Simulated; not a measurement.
Molecular dynamics of CaClF

input.yaml

```yaml
accuracy: low
crystal:
  lattice:
    - [7.94376, 0.0, 0.0]
    - [0.0, 7.94376, 0.0]
    - [0.0, 0.0, 6.95436]
  atoms:
    - { symbol: Ca, position: [0.25, 0.0, 0.1962] }
    - { symbol: Ca, position: [0.0, 0.25, 0.8038] }
    - { symbol: Cl, position: [0.25, 0.0, 0.6432] }
    - { symbol: Cl, position: [0.0, 0.25, 0.3568] }
    - { symbol: F, position: [0.0, 0.0, 0.0] }
    - { symbol: F, position: [0.25, 0.25, 0.0] }
    - { symbol: Ca, position: [0.25, 0.5, 0.1962] }
    - { symbol: Ca, position: [0.0, 0.75, 0.8038] }
    - { symbol: Cl, position: [0.25, 0.5, 0.6432] }
    - { symbol: Cl, position: [0.0, 0.75, 0.3568] }
    - { symbol: F, position: [0.0, 0.5, 0.0] }
    - { symbol: F, position: [0.25, 0.75, 0.0] }
    - { symbol: Ca, position: [0.75, 0.0, 0.1962] }
    - { symbol: Ca, position: [0.5, 0.25, 0.8038] }
    - { symbol: Cl, position: [0.75, 0.0, 0.6432] }
    - { symbol: Cl, position: [0.5, 0.25, 0.3568] }
    - { symbol: F, position: [0.5, 0.0, 0.0] }
    - { symbol: F, position: [0.75, 0.25, 0.0] }
    - { symbol: Ca, position: [0.75, 0.5, 0.1962] }
    - { symbol: Ca, position: [0.5, 0.75, 0.8038] }
    - { symbol: Cl, position: [0.75, 0.5, 0.6432] }
    - { symbol: Cl, position: [0.5, 0.75, 0.3568] }
    - { symbol: F, position: [0.5, 0.5, 0.0] }
    - { symbol: F, position: [0.75, 0.75, 0.0] }
basis:
  ecutwfc: 420.0
kpoints:
  mp_grid: { grid: [1, 1, 1] }
hamiltonian:
  xc: pbe
scf:
  occupations: { method: fermi_dirac, width: 0.05 }
  lower_state_search: "off"
md:
  timestep: 2
  n_steps: 310
  ensemble: nvt_langevin
  temperature: 500.0
  initial_velocities: maxwell_boltzmann
  seed: 557811
  friction: 0.005
```

Run as:

```bash
$ dft run input.yaml --threads 1 --pin off --max-ram 3072MiB --backend cpu --events-out ev --progress --plain --runs-dir out
```

It starts from an unrelaxed structure (largest force component 0.10 eV/Å).

Output, in part (step lines):

```
md step     0: t =     0.00 fs  T =   479.2 K  F+E_penalty+E_count = -29690.63276043 eV  E_kin = 1.486490 eV  (8 SCF iters)
md step     1: t =     2.00 fs  T =   475.1 K  F+E_penalty+E_count = -29690.62519711 eV  E_kin = 1.473807 eV  (7 SCF iters)
md step     2: t =     4.00 fs  T =   456.2 K  F+E_penalty+E_count = -29690.60074332 eV  E_kin = 1.415375 eV  (7 SCF iters)
md step     3: t =     6.00 fs  T =   418.1 K  F+E_penalty+E_count = -29690.56215730 eV  E_kin = 1.297198 eV  (7 SCF iters)
md step     4: t =     8.00 fs  T =   394.1 K  F+E_penalty+E_count = -29690.51121444 eV  E_kin = 1.222629 eV  (7 SCF iters)
md step     5: t =    10.00 fs  T =   354.4 K  F+E_penalty+E_count = -29690.45091706 eV  E_kin = 1.099464 eV  (5 SCF iters)
md step     6: t =    12.00 fs  T =   343.3 K  F+E_penalty+E_count = -29690.38472050 eV  E_kin = 1.064903 eV  (5 SCF iters)
md step     7: t =    14.00 fs  T =   320.5 K  F+E_penalty+E_count = -29690.31478946 eV  E_kin = 0.994187 eV  (5 SCF iters)
[... lines left out ...]
md step   310: t =   620.00 fs  T =   507.2 K  F+E_penalty+E_count = -29689.17139081 eV  E_kin = 1.573486 eV  (8 SCF iters)
```

The steps, from the saved trajectory:

```
time (fs)  T (K)  potential energy less start (eV)
      0.0    479                             0.000
     20.0    254                             0.526
     40.0    209                             0.830
     60.0    274                             0.822
     80.0    245                             0.994
    100.0    322                             0.853
    120.0    338                             0.720
    140.0    245                             0.989
    160.0    326                             0.936
    180.0    374                             0.936
    200.0    309                             1.156
    220.0    410                             1.052
    240.0    506                             0.981
    260.0    418                             1.128
    280.0    481                             1.107
    300.0    458                             1.271
    320.0    432                             1.309
    340.0    405                             1.508
    360.0    420                             1.381
    380.0    520                             1.390
    400.0    479                             1.563
    420.0    495                             1.614
    440.0    662                             1.277
    460.0    648                             1.196
    480.0    507                             1.574
    500.0    626                             1.554
    520.0    545                             1.843
    540.0    590                             1.787
    560.0    572                             1.717
    580.0    522                             1.895
    600.0    547                             1.688
    620.0    507                             1.461
```

All steps were run. A run of 0.62 ps of so small a system gives no equilibrium averages. Limits of this set-up: coarse k mesh, low accuracy level.

Mean squared displacements from the first frame to the last, about the centre of mass: Ca 0.03 Å², Cl 0.10 Å², F 0.05 Å².

Last frame:

```xyz
24
Lattice="7.9438 0.0000 0.0000 0.0000 7.9438 0.0000 0.0000 0.0000 6.9544" Properties=species:S:1:pos:R:3
Ca 1.497 -0.086 1.215
Ca -0.473 2.114 5.352
Cl 1.690 0.486 4.281
Cl -0.624 1.863 2.325
F -0.564 0.078 -0.368
F 1.569 1.930 -0.180
Ca 1.484 3.869 1.093
Ca -0.719 6.065 5.551
Cl 0.952 4.001 4.283
Cl -0.579 6.093 2.300
F -0.493 3.916 0.086
F 1.606 5.957 -0.407
Ca 5.590 0.143 1.192
Ca 3.374 1.973 5.390
Cl 5.259 0.045 4.202
Cl 3.660 2.361 2.399
F 3.708 0.131 -0.004
F 5.499 2.121 -0.258
Ca 5.396 3.997 0.937
Ca 3.539 5.994 5.364
Cl 5.422 4.123 4.488
Cl 3.369 5.966 2.276
F 3.496 4.149 -0.299
F 5.412 6.197 -0.022
```

Run time: 12 min on 1 thread of Arm Neoverse V2 (shared host), peak memory 0.48 GiB.
